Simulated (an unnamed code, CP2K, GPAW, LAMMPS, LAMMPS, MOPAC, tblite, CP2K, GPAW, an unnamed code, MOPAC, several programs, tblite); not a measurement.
# CdTe from cheap methods to r2SCAN

Aim: run CdTe through methods of unlike cost and see what each gets.

Computed with LAMMPS, MOPAC, tblite, CP2K, GPAW, the unnamed code (versions at each run) (no spin polarisation, static lattice; gaps from single points on the cell relaxed beforehand with r²SCAN, unless a step's input says otherwise).

2 further runs of the same task are left out: 2 set aside as unsound or not needed.

**1. The structure to begin with**

Symmetry: P6_3mc, No. 186, hexagonal system. Conventional cell: a = 4.634 Å, b = 4.634 Å, c = 7.596 Å, α = 90.00°, β = 90.00°, γ = 120.00°. Cd (site symmetry 3m) has 4 Te at 2.84 Å as nearest neighbours. Te (site symmetry 3m) is surrounded by 4 Cd at 2.84 Å.

Coordinates:

```cif
data_structure
_symmetry_space_group_name_H-M 'P6_3mc'
_symmetry_Int_Tables_number 186
_cell_length_a 4.6341
_cell_length_b 4.6341
_cell_length_c 7.5963
_cell_angle_alpha 90.000
_cell_angle_beta 90.000
_cell_angle_gamma 120.000
_cell_volume 141.27
loop_
_atom_site_label
_atom_site_type_symbol
_atom_site_symmetry_multiplicity
_atom_site_Wyckoff_symbol
_atom_site_fract_x
_atom_site_fract_y
_atom_site_fract_z
_atom_site_occupancy
Cd1 Cd 2 b 0.33333 0.66667 0.00027 1
Te1 Te 2 b 0.33333 0.66667 0.37473 1
```

The structure type (database structure) is imposed and need not be the compound's stable one.

**2. CdTe.bop.table (force field, LAMMPS 22 Jul 2025 update 4)**

A classical potential has no electrons, so it gives no gap; it was fitted to a limited set of data, and other properties can be far off.

The input, data.lmp:

```
crystal

4 atoms
2 atom types

0.0 4.63408649 xlo xhi
0.0 4.01323662 ylo yhi
0.0 7.59629688 zlo zhi
-2.31704324 0.00000000 -0.00000000 xy xz yz

Masses

1 112.4140
2 127.6000

Atoms

1 1 0.00000000 2.67549108 0.00201936
2 1 2.31704324 1.33774554 3.80016779
3 2 0.00000000 2.67549108 2.84659197
4 2 2.31704324 1.33774554 6.64474041
```

The input, in.lmp:

```
units metal
boundary p p p
atom_style atomic
read_data data.lmp
pair_style bop
pair_coeff * * CdTe.bop.table Cd Te
comm_modify cutoff 15.0
thermo_style custom step pe press pxx pyy pzz pyz pxz pxy vol fmax
thermo_modify format float %.8f
dump 1 all custom 1 dump.lmp id type x y z fx fy fz
dump_modify 1 sort id format float %.8f
run 0
```

Launch:

```console
$ lmp -in in.lmp -log none -nocite
```

The program printed:

```text
using 1 OpenMP thread(s) per MPI task
Reading data file ...
  triclinic box = (0 0 0) to (4.6340865 4.0132366 7.5962969) with tilt (-2.3170432 0 -0)
WARNING: Triclinic box skew is large. LAMMPS will run inefficiently. (src/src/domain.cpp:221)
  1 by 1 by 1 MPI processor grid
  reading atoms ...
  4 atoms
  read_data CPU = 0.000 seconds
WARNING: No fixes with time integration, atoms won't move
Neighbor list info ...
  max neighbors/atom: 2000, page size: 100000
  master list distance cutoff = 6.9
  ghost atom cutoff = 15
  binsize = 3.45, bins = 3 2 3
  1 neighbor lists, perpetual/occasional/extra = 1 0 0
  (1) pair bop, perpetual
      attributes: full, newton on, ghost
      pair build: full/bin/ghost
      stencil: full/ghost/bin/3d
      bin: standard
Setting up Verlet run ...
  Unit style    : metal
  Current step  : 0
  Time step     : 0.001
Per MPI rank memory allocation (min/avg/max) = 5.429 | 5.429 | 5.429 Mbytes
   Step         PotEng         Press           Pxx            Pyy            Pzz            Pyz            Pxz            Pxy           Volume          Fmax
         0  -8.39974491 57990.69398101 58623.53669783 58623.53742188 56725.00782331 -0.00000000 -0.00000000 -0.00134327 141.27354111 0.02223534
Loop time of 1.647e-06 on 1 procs for 0 steps with 4 atoms

60.7% CPU use with 1 MPI tasks x 1 OpenMP threads

MPI task timing breakdown:
Section |  min time  |  avg time  |  max time  |%varavg| %total
---------------------------------------------------------------
Pair    | 0          | 0          | 0          |   0.0 |  0.00
Neigh   | 0          | 0          | 0          |   0.0 |  0.00
Comm    | 0          | 0          | 0          |   0.0 |  0.00
Output  | 0          | 0          | 0          |   0.0 |  0.00
Modify  | 0          | 0          | 0          |   0.0 |  0.00
Other   |            | 1.647e-06  |            |       |100.00

Nlocal:              4 ave           4 max           4 min
Histogram: 1 0 0 0 0 0 0 0 0 0
Nghost:           1535 ave        1535 max        1535 min
Histogram: 1 0 0 0 0 0 0 0 0 0
Neighs:              0 ave           0 max           0 min
Histogram: 1 0 0 0 0 0 0 0 0 0
FullNghs:          128 ave         128 max         128 min
Histogram: 1 0 0 0 0 0 0 0 0 0

Total # of neighbors = 128
Ave neighs/atom = 32
Neighbor list builds = 0
Dangerous builds = 0
```

It took 0.12 s on 1 thread of Arm Neoverse V2, shared host; peak memory 0.032 GiB.

Pressure 5.8 GPa.

**3. CdTe.bop.table: relaxing cell and atoms**

data.lmp is that of step 2.

Changes to in.lmp since step 2:

```diff
@@ -9,4 +9,12 @@
 thermo_modify format float %.8f
-dump 1 all custom 1 dump.lmp id type x y z fx fy fz
+dump 1 all custom 10 dump.lmp id type x y z fx fy fz
 dump_modify 1 sort id format float %.8f
+thermo 10
+fix 1 all box/relax tri 0.0 vmax 0.001
+min_style cg
+minimize 0.0 1.0e-6 400 4000
+minimize 0.0 1.0e-6 400 4000
+unfix 1
+undump 1
+write_dump all custom end.lmp id type x y z modify sort id format float %.8f
 run 0
```

Launch:

```console
$ lmp -in in.lmp -log none -nocite
```

The program printed:

```text
using 1 OpenMP thread(s) per MPI task
Reading data file ...
  triclinic box = (0 0 0) to (4.6340865 4.0132366 7.5962969) with tilt (-2.3170432 0 -0)
WARNING: Triclinic box skew is large. LAMMPS will run inefficiently. (src/src/domain.cpp:221)
  1 by 1 by 1 MPI processor grid
  reading atoms ...
  4 atoms
  read_data CPU = 0.000 seconds
Neighbor list info ...
  max neighbors/atom: 2000, page size: 100000
  master list distance cutoff = 6.9
  ghost atom cutoff = 15
  binsize = 3.45, bins = 3 2 3
  1 neighbor lists, perpetual/occasional/extra = 1 0 0
  (1) pair bop, perpetual
      attributes: full, newton on, ghost
      pair build: full/bin/ghost
      stencil: full/ghost/bin/3d
      bin: standard
Setting up cg style minimization ...
  Unit style    : metal
  Current step  : 0
WARNING: Energy due to 6 extra global DOFs will be included in minimizer energies
 (src/src/min.cpp:222)
Per MPI rank memory allocation (min/avg/max) = 6.554 | 6.554 | 6.554 Mbytes
   Step         PotEng         Press           Pxx            Pyy            Pzz            Pyz            Pxz            Pxy           Volume          Fmax
         0  -8.39974491 57990.69398101 58623.53669783 58623.53742188 56725.00782331 -0.00000000 -0.00000000 -0.00134327 141.27354111 0.02223534
        10  -8.52955108 41045.00086880 41551.07711398 41545.49383481 40038.43165759 -0.00000042 0.00000160 -2013.23623066 145.50525628 0.05591020
        20  -8.61828080 26094.04901492 26485.70058099 26452.54323930 25343.90322448 0.00000204 0.00000827 -3379.87706619 149.81299006 0.09048511
        30  -8.67033615 12944.29579064 13201.23363495 13169.24670479 12462.40703217 0.00000034 0.00000108 -3951.81101030 154.19036174 0.09997116
        40  -8.69069713 1751.24226870 1819.68914776 1846.42157973 1587.61607861 0.00000614 0.00000199 -2751.55523215 158.49431327 0.05763383
        50  -8.69241133 -37.67366988 -68.29218763 -39.25684088 -5.47198113 0.00000033 -0.00000034 -33.75938511 159.24319457 0.00697544
        60  -8.69243587 0.05325073 0.19522709 0.23019139 -0.26566628 0.00000016 -0.00000015 -0.03785028 159.22692538 0.00001575
        70  -8.69243587 0.00330654 0.00765540 -0.00048022 0.00274444 -0.00000500 0.00000421 -0.00197360 159.22694673 0.00000068
        75  -8.69243587 0.00102040 -0.00378287 0.00344656 0.00339752 -0.00000111 0.00000120 0.00123022 159.22694770 0.00000020
Loop time of 0.030945 on 1 procs for 75 steps with 4 atoms

84.3% CPU use with 1 MPI tasks x 1 OpenMP threads

Minimization stats:
  Stopping criterion = force tolerance
  Energy initial, next-to-last, final =
     -8.39974490787053  -8.69243586762633  -8.69243586762636
  Force two-norm initial, final = 8.8578148 7.5563202e-07
  Force max component initial, final = 5.16919 3.6079262e-07
  Final line search alpha, max atom move = 1 3.6079262e-07
  Iterations, force evaluations = 75 100

MPI task timing breakdown:
Section |  min time  |  avg time  |  max time  |%varavg| %total
---------------------------------------------------------------
Pair    | 0.028933   | 0.028933   | 0.028933   |   0.0 | 93.50
Neigh   | 0          | 0          | 0          |   0.0 |  0.00
Comm    | 0.00046145 | 0.00046145 | 0.00046145 |   0.0 |  1.49
Output  | 0.00025205 | 0.00025205 | 0.00025205 |   0.0 |  0.81
Modify  | 0          | 0          | 0          |   0.0 |  0.00
Other   |            | 0.001299   |            |       |  4.20

Nlocal:              4 ave           4 max           4 min
Histogram: 1 0 0 0 0 0 0 0 0 0
Nghost:           1535 ave        1535 max        1535 min
Histogram: 1 0 0 0 0 0 0 0 0 0
Neighs:              0 ave           0 max           0 min
Histogram: 1 0 0 0 0 0 0 0 0 0
FullNghs:          128 ave         128 max         128 min
Histogram: 1 0 0 0 0 0 0 0 0 0

Total # of neighbors = 128
Ave neighs/atom = 32
Neighbor list builds = 0
Dangerous builds = 0
Setting up cg style minimization ...
  Unit style    : metal
  Current step  : 75
WARNING: Energy due to 6 extra global DOFs will be included in minimizer energies
 (src/src/min.cpp:222)
Per MPI rank memory allocation (min/avg/max) = 7.805 | 7.805 | 7.805 Mbytes
   Step         PotEng         Press           Pxx            Pyy            Pzz            Pyz            Pxz            Pxy           Volume          Fmax
        75  -8.69243587 0.00102040 -0.00378287 0.00344656 0.00339752 -0.00000111 0.00000120 0.00123022 159.22694770 0.00000020
        76  -8.69243587 -0.00096716 0.00062254 -0.00082079 -0.00270323 -0.00000076 0.00000079 0.00136611 159.22694855 0.00000020
Loop time of 0.000596162 on 1 procs for 1 steps with 4 atoms

100.0% CPU use with 1 MPI tasks x 1 OpenMP threads

Minimization stats:
  Stopping criterion = force tolerance
  Energy initial, next-to-last, final =
     -8.69243586762636  -8.69243586762636  -8.69243586762637
  Force two-norm initial, final = 7.7536553e-07 4.8324991e-07
  Force max component initial, final = 3.7594765e-07 2.6865139e-07
  Final line search alpha, max atom move = 1 2.6865139e-07
  Iterations, force evaluations = 1 2

MPI task timing breakdown:
Section |  min time  |  avg time  |  max time  |%varavg| %total
---------------------------------------------------------------
Pair    | 0.00053149 | 0.00053149 | 0.00053149 |   0.0 | 89.15
Neigh   | 0          | 0          | 0          |   0.0 |  0.00
Comm    | 1.1305e-05 | 1.1305e-05 | 1.1305e-05 |   0.0 |  1.90
Output  | 0          | 0          | 0          |   0.0 |  0.00
Modify  | 0          | 0          | 0          |   0.0 |  0.00
Other   |            | 5.337e-05  |            |       |  8.95

Nlocal:              4 ave           4 max           4 min
Histogram: 1 0 0 0 0 0 0 0 0 0
Nghost:           1212 ave        1212 max        1212 min
Histogram: 1 0 0 0 0 0 0 0 0 0
Neighs:              0 ave           0 max           0 min
Histogram: 1 0 0 0 0 0 0 0 0 0
FullNghs:          128 ave         128 max         128 min
Histogram: 1 0 0 0 0 0 0 0 0 0

Total # of neighbors = 128
Ave neighs/atom = 32
Neighbor list builds = 0
Dangerous builds = 0
WARNING: No fixes with time integration, atoms won't move
Setting up Verlet run ...
  Unit style    : metal
  Current step  : 76
  Time step     : 0.001
Per MPI rank memory allocation (min/avg/max) = 5.429 | 5.429 | 5.429 Mbytes
   Step         PotEng         Press           Pxx            Pyy            Pzz            Pyz            Pxz            Pxy           Volume          Fmax
        76  -8.69243587 -0.00096716 0.00062254 -0.00082079 -0.00270323 -0.00000076 0.00000079 0.00136611 159.22694855 0.00000020
Loop time of 1.101e-06 on 1 procs for 0 steps with 4 atoms

90.8% CPU use with 1 MPI tasks x 1 OpenMP threads

MPI task timing breakdown:
Section |  min time  |  avg time  |  max time  |%varavg| %total
---------------------------------------------------------------
Pair    | 0          | 0          | 0          |   0.0 |  0.00
Neigh   | 0          | 0          | 0          |   0.0 |  0.00
Comm    | 0          | 0          | 0          |   0.0 |  0.00
Output  | 0          | 0          | 0          |   0.0 |  0.00
Modify  | 0          | 0          | 0          |   0.0 |  0.00
Other   |            | 1.101e-06  |            |       |100.00

Nlocal:              4 ave           4 max           4 min
Histogram: 1 0 0 0 0 0 0 0 0 0
Nghost:           1212 ave        1212 max        1212 min
Histogram: 1 0 0 0 0 0 0 0 0 0
Neighs:              0 ave           0 max           0 min
Histogram: 1 0 0 0 0 0 0 0 0 0
FullNghs:          128 ave         128 max         128 min
Histogram: 1 0 0 0 0 0 0 0 0 0

Total # of neighbors = 128
Ave neighs/atom = 32
Neighbor list builds = 0
Dangerous builds = 0
```

Wall time 0.16 s (1 thread of Arm Neoverse V2, shared host); peak memory 0.032 GiB.

The volume goes from 35.32 to 39.81 Å³ an atom.

Further single points at scaled volumes (its own cell, shape and fractional coordinates held; logs not shown):

```
volume (Å³/atom)  energy (meV/atom, from the lowest)
           37.42                                18.7
           38.61                                 4.4
           39.81                                 0.0
           41.00                                 4.0
           42.20                                15.1
```

A third-order Birch-Murnaghan fit gives V₀ = 39.81 Å³ an atom and B₀ = 37 GPa, with shape and fractional coordinates held.

**4. PM7 (semi-empirical, MOPAC 23.2.5)**

The gap of PM6 and PM7 is a difference of Hartree-Fock-like orbital energies, with no screening; it often comes out too large, and it hangs on the parameters.

The input, run.mop:

```
PM7 1SCF GRADIENTS AUX(PRECISION=6) THREADS=1
crystal as a cluster of 3x3x2 conventional cells

Cd 0.000000 1 2.675491 1 0.002019 1
Cd 2.317043 1 1.337746 1 3.800168 1
Te 0.000000 1 2.675491 1 2.846592 1
Te 2.317043 1 1.337746 1 6.644740 1
Cd 0.000000 1 2.675491 1 7.598316 1
Cd 2.317043 1 1.337746 1 11.396465 1
Te 0.000000 1 2.675491 1 10.442889 1
Te 2.317043 1 1.337746 1 14.241037 1
Cd -2.317043 1 6.688728 1 0.002019 1
Cd 0.000000 1 5.350982 1 3.800168 1
Te -2.317043 1 6.688728 1 2.846592 1
Te 0.000000 1 5.350982 1 6.644740 1
Cd -2.317043 1 6.688728 1 7.598316 1
Cd 0.000000 1 5.350982 1 11.396465 1
Te -2.317043 1 6.688728 1 10.442889 1
Te 0.000000 1 5.350982 1 14.241037 1
Cd -4.634086 1 10.701964 1 0.002019 1
Cd -2.317043 1 9.364219 1 3.800168 1
Te -4.634086 1 10.701964 1 2.846592 1
Te -2.317043 1 9.364219 1 6.644740 1
Cd -4.634086 1 10.701964 1 7.598316 1
Cd -2.317043 1 9.364219 1 11.396465 1
Te -4.634086 1 10.701964 1 10.442889 1
Te -2.317043 1 9.364219 1 14.241037 1
Cd 4.634086 1 2.675491 1 0.002019 1
Cd 6.951130 1 1.337746 1 3.800168 1
Te 4.634086 1 2.675491 1 2.846592 1
Te 6.951130 1 1.337746 1 6.644740 1
Cd 4.634086 1 2.675491 1 7.598316 1
Cd 6.951130 1 1.337746 1 11.396465 1
Te 4.634086 1 2.675491 1 10.442889 1
Te 6.951130 1 1.337746 1 14.241037 1
Cd 2.317043 1 6.688728 1 0.002019 1
Cd 4.634086 1 5.350982 1 3.800168 1
Te 2.317043 1 6.688728 1 2.846592 1
Te 4.634086 1 5.350982 1 6.644740 1
Cd 2.317043 1 6.688728 1 7.598316 1
Cd 4.634086 1 5.350982 1 11.396465 1
Te 2.317043 1 6.688728 1 10.442889 1
Te 4.634086 1 5.350982 1 14.241037 1
Cd 0.000000 1 10.701964 1 0.002019 1
Cd 2.317043 1 9.364219 1 3.800168 1
Te 0.000000 1 10.701964 1 2.846592 1
Te 2.317043 1 9.364219 1 6.644740 1
Cd 0.000000 1 10.701964 1 7.598316 1
Cd 2.317043 1 9.364219 1 11.396465 1
Te 0.000000 1 10.701964 1 10.442889 1
Te 2.317043 1 9.364219 1 14.241037 1
Cd 9.268173 1 2.675491 1 0.002019 1
Cd 11.585216 1 1.337746 1 3.800168 1
Te 9.268173 1 2.675491 1 2.846592 1
Te 11.585216 1 1.337746 1 6.644740 1
Cd 9.268173 1 2.675491 1 7.598316 1
Cd 11.585216 1 1.337746 1 11.396465 1
Te 9.268173 1 2.675491 1 10.442889 1
Te 11.585216 1 1.337746 1 14.241037 1
Cd 6.951130 1 6.688728 1 0.002019 1
Cd 9.268173 1 5.350982 1 3.800168 1
Te 6.951130 1 6.688728 1 2.846592 1
Te 9.268173 1 5.350982 1 6.644740 1
Cd 6.951130 1 6.688728 1 7.598316 1
Cd 9.268173 1 5.350982 1 11.396465 1
Te 6.951130 1 6.688728 1 10.442889 1
Te 9.268173 1 5.350982 1 14.241037 1
Cd 4.634086 1 10.701964 1 0.002019 1
Cd 6.951130 1 9.364219 1 3.800168 1
Te 4.634086 1 10.701964 1 2.846592 1
Te 6.951130 1 9.364219 1 6.644740 1
Cd 4.634086 1 10.701964 1 7.598316 1
Cd 6.951130 1 9.364219 1 11.396465 1
Te 4.634086 1 10.701964 1 10.442889 1
Te 6.951130 1 9.364219 1 14.241037 1
Tv 13.902259 1 -0.000000 1 0.000000 1
Tv -6.951130 1 12.039710 1 0.000000 1
Tv 0.000000 1 0.000000 1 15.192594 1
```

Launch:

```console
$ mopac run.mop
```

The program printed, cut to the lines that bear on the results:

```text
[...]
           Empirical Formula: Cd36 Te36  =    72 atoms
[...]
     SCF FIELD WAS ACHIEVED
[...]
                                                       MOPAC v23.2.5 Linux
          FINAL HEAT OF FORMATION =       -588.50022 KCAL/MOL =   -2462.28492 KJ/MOL
          H.o.F. per unit cell    =        -16.34723 KCAL, for 36 unit cells, unit cell = Cd1 Te1
          GRADIENT NORM           =        519.97635          =       61.27980 PER ATOM
          IONIZATION POTENTIAL    =          8.233147 EV
          HOMO LUMO ENERGIES (EV) =         -8.233 -2.588
          NO. OF FILLED LEVELS    =        144
          MOLECULAR WEIGHT        =       8640.3600         POINT GROUP:  Cs
          VOLUME OF UNIT CELL     =       2542.924 CUBIC ANGSTROMS
          DENSITY                 =          5.642 GRAMS/CC
                              A   =         13.902 ANGSTROMS
                              B   =         13.902 ANGSTROMS
                              C   =         15.193 ANGSTROMS
[...]
              NET ATOMIC CHARGES AND DIPOLE CONTRIBUTIONS
  ATOM NO.   TYPE          CHARGE      No. of ELECS.   s-Pop       p-Pop
    1         Cd           0.319210        1.6808     0.62976     1.05103
    2         Cd           0.319210        1.6808     0.62976     1.05103
    3         Te          -0.319210        6.3192     1.74902     4.57019
    4         Te          -0.319210        6.3192     1.74902     4.57019
    5         Cd           0.319210        1.6808     0.62976     1.05103
    6         Cd           0.319210        1.6808     0.62976     1.05103
    7         Te          -0.319210        6.3192     1.74902     4.57019
    8         Te          -0.319210        6.3192     1.74902     4.57019
    9         Cd           0.319210        1.6808     0.62976     1.05103
   10         Cd           0.319210        1.6808     0.62976     1.05103
   11         Te          -0.319210        6.3192     1.74902     4.57019
   12         Te          -0.319210        6.3192     1.74902     4.57019
[...]
 * JOB ENDED NORMALLY *
[...]
```

Gap 5.65 eV. The 72 atoms of the cluster fold only a few k-points onto the zone centre, so gap and energy may not be converged in the cluster's size.

Further single points at scaled volumes (the reference cell, shape and fractional coordinates held; logs not shown):

```
volume (Å³/atom)  energy (meV/atom, from the lowest)
           31.08                                 3.2
           33.20                                 0.0
           35.32                               102.3
           37.44                               273.7
           39.56                               488.1
```

A third-order Birch-Murnaghan fit gives V₀ = 32.16 Å³ an atom and B₀ = 148 GPa, with shape and fractional coordinates held.

**5. GFN1-xTB (tight binding, tblite 0.8.0)**

The input, run.py:

```python
import json
from ase import Atoms
from ase.build import make_supercell
from ase.units import Bohr, GPa, Hartree
from tblite.interface import Calculator

atoms = Atoms(['Cd', 'Cd', 'Te', 'Te'],
              cell=[[4.63408649, 0.0, 0.0], [-2.31704324, 4.01323662, 0.0], [0.0, 0.0, 7.59629688]],
              scaled_positions=[[0.333333333, 0.666666667, 0.000265834], [0.666666667, 0.333333333, 0.500265834], [0.333333333, 0.666666667, 0.374734166], [0.666666667, 0.333333333, 0.874734166]],
              pbc=True)
cluster = make_supercell(atoms, [[3, 0, 0], [0, 3, 0], [0, 0, 2]])
calc = Calculator('GFN1-xTB', cluster.numbers, cluster.positions / Bohr, lattice=cluster.cell[:] / Bohr, periodic=cluster.pbc)
calc.set('temperature', 0.02 / Hartree)
calc.set('max-iter', 150)
res = calc.singlepoint()
levels = res.get('orbital-energies') * Hartree
nv = round(res.get('orbital-occupations').sum() / 2)
cells = len(cluster) // len(atoms)
out = {'energy_per_cell': res.get('energy') * Hartree / cells, 'homo': levels[nv - 1], 'lumo': levels[nv],
       'stress': (-res.get('virial') * Hartree / cluster.get_volume() / GPa).tolist(), 'charges': res.get('charges')[:len(atoms)].tolist(), 'electrons': 2 * nv / cells}
json.dump(out, open('results.json', 'w'))
for key, value in out.items():
    print(key, value)
```

Launch:

```console
$ python run.py
```

The program printed:

```text
------------------------------------------------------------
  cycle        total energy    energy error   density error
------------------------------------------------------------
      1     -169.8799542840  -1.6955713E+02   5.0409332E-01
      2     -169.3342763166   5.4567797E-01   2.9704365E-01
      3     -168.6210661260   7.1321019E-01   3.1003014E-01
      4     -170.8013428577  -2.1802767E+00   1.5090816E-02
      5     -170.8028459072  -1.5030495E-03   2.9177985E-03
      6     -170.8029689401  -1.2303281E-04   9.9405827E-04
      7     -170.8029753854  -6.4453693E-06   6.1976770E-04
      8     -170.8029890867  -1.3701233E-05   6.4400838E-05
      9     -170.8029891732  -8.6561727E-08   1.1450867E-05
------------------------------------------------------------

energy_per_cell -258.21033736157443
homo -9.036823735099802
lumo -9.036823733050376
stress [[2.3028105610431777, 1.8370786260079985e-05, -7.650801060796116e-08], [1.837078625989943e-05, 2.302831855519948, 4.4171960137171295e-08], [-7.65080106615965e-08, 4.41719601349423e-08, 2.0507378776314265]]
charges [0.10923279964532606, 0.10924087009524641, -0.10924174382058885, -0.1092391231840528]
electrons 16.0
```

No gap; pressure 2.2 GPa. The 72 atoms of the cluster fold only a few k-points onto the zone centre, so gap and energy may not be converged in the cluster's size.

Further single points at scaled volumes (the reference cell, shape and fractional coordinates held; logs not shown):

```
volume (Å³/atom)  energy (meV/atom, from the lowest)
           31.08                               161.7
           33.20                                62.4
           35.32                                11.1
           37.44                                 0.0
           39.56                                18.6
```

A third-order Birch-Murnaghan fit gives V₀ = 37.12 Å³ an atom and B₀ = 42 GPa, with shape and fractional coordinates held.

[end of part 1 of 2]
